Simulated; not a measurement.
# Zn2GeN3: one candidate of a structure search

The task: take a trial cell of Zn2GeN3 to zero force and stress.

Program: an electronic-structure code. Level of theory: DFT PBE, scalar-relativistic, plane waves, PAW. These are calculated values, not measurements.

2 further runs of the same task are left out: 1 that didn't finish, 1 set aside as unsound or not needed.

### 1 The starting structure

Symmetry: R-3m, No. 166, trigonal system. Conventional cell: a = 4.973 Å, b = 4.973 Å, c = 10.513 Å, α = 90.00°, β = 90.00°, γ = 120.00°. Zn (site symmetry 3m) has 9 N at 2.59 to 2.83 Å and 4 Zn at 2.71 to 2.98 Å and 3 Ge at 2.90 Å as nearest neighbours. Around Ge (site symmetry -3m) lie 6 N at 2.27 Å. Around N (site symmetry 2/m) lie 2 Ge at 2.27 Å and 6 Zn at 2.59 to 2.83 Å.

Structure file:

```cif
data_structure
_symmetry_space_group_name_H-M 'P 1'
_symmetry_Int_Tables_number 1
_cell_length_a 4.5305
_cell_length_b 4.5305
_cell_length_c 4.5305
_cell_angle_alpha 66.579
_cell_angle_beta 66.579
_cell_angle_gamma 66.579
_cell_volume 75.06
loop_
_atom_site_label
_atom_site_type_symbol
_atom_site_fract_x
_atom_site_fract_y
_atom_site_fract_z
_atom_site_occupancy
Zn1 Zn 0.87122 0.87122 0.87122 1
Zn2 Zn 0.12878 0.12878 0.12878 1
Ge1 Ge 0.50000 0.50000 0.50000 1
N1 N 0.50000 0.00000 0.50000 1
N2 N 0.50000 0.50000 0.00000 1
N3 N 0.00000 0.50000 0.50000 1
```

A structure generator made this guess: species swapped into a database cell of Sm2GeRh3 (R-3m, No. 166), with Zn on the Sm sites and N on the Rh sites. Lengths come from tabulated atomic sizes and are only a guess.

### 2 Probe: one point on a coarse mesh

The input, input.yaml:

```yaml
crystal:
  lattice:
    - [2.48666528, 1.43567687, 3.50437974]
    - [-2.48666528, 1.43567687, 3.50437974]
    - [0.0, -2.87135374, 3.50437974]
  atoms:
    - { symbol: Zn, position: [0.87122333, 0.87122333, 0.87122333] }
    - { symbol: Zn, position: [0.12877667, 0.12877667, 0.12877667] }
    - { symbol: Ge, position: [0.5, 0.5, 0.5] }
    - { symbol: "N", position: [0.5, 0.0, 0.5] }
    - { symbol: "N", position: [0.5, 0.5, 0.0] }
    - { symbol: "N", position: [0.0, 0.5, 0.5] }
basis:
  ecutwfc: 420
kpoints:
  mp_grid: { grid: [6, 6, 6] }
hamiltonian:
  xc: pbe
scf:
  occupations: { method: gaussian, width: 0.1 }
  lower_state_search: "off"
output:
  forces: true
  stress: true
  eigenvalues: true
```

Launch:

```
$ dft run input.yaml --threads 1 --pin off --max-ram 2560MiB --backend cpu --events-out ev --progress --plain --runs-dir out
```

Standard output, shortened:

```text
Warning: RAYON_NUM_THREADS=1 ignored (pool sized by the plan → 1); use --threads N
[...]
Pseudopotentials: kind: paw
Pseudopotential: Zn, paw, valence charge 12, recommended cutoff 420 eV (normal), Zn.paw
Pseudopotential: Ge, paw, valence charge 14, recommended cutoff 420 eV (normal), Ge.paw
Pseudopotential: N, paw, valence charge 5, recommended cutoff 420 eV (normal), N.paw
Functional definition: PBE
[...]
Crystal: 6 atoms, lattice volume = 75.065 Å³
Basis set: ecut = 420 eV, 1475 PW (Γ), exchange–correlation on 64×64×64 points (8 copies of the dense FFT grid, shifted against one another)
Bands: 33, of which v1, the nominal top of the filled ones, is band 27 counted from 1 (26 counted from 0)
Symmetry: 12 space group operations
[...]
SCF converged after 8 iterations
Free energy (F): -12074.902467 eV
[...]
E sigma→0 (E₀):  -12074.896070 eV
Entropy (-TS):   -0.012795 eV (-2.133 meV/atom)
Fermi energy:    9.402701 eV
[...]
--- Forces (eV/Å), atoms counted from 1 ---
  atom   1  Zn    -0.00000000    -0.00000000    -0.12712125
  atom   2  Zn    -0.00000000     0.00000000     0.12712125
  atom   3  Ge    -0.00000000     0.00000000    -0.00000000
  atom   4  N     -0.00000000    -0.00000000     0.00000000
  atom   5  N      0.00000000     0.00000000     0.00000000
  atom   6  N     -0.00000000    -0.00000000     0.00000000
[...]
--- Stress (GPa, compression-positive) ---
       -0.819255       0.000000      -0.000000
        0.000000      -0.819255       0.000000
       -0.000000       0.000000     -25.859139
  P = ⅓ Tr σ = -9.1659 GPa (-91.659 kbar)
--- Band table (eV; the first three rows and the last of 32) ---
[...]
```

It took 2.6 s on 1 thread of Intel Xeon 6975P-C (Granite Rapids), shared host; peak memory 0.43 GiB.

Read-out: pressure -9.2 GPa, largest force 0.13 eV/Å, gap on this mesh none (metal). A guess like this is first relaxed loosely on the coarse mesh.

(Part 1 of 3 ends here.)
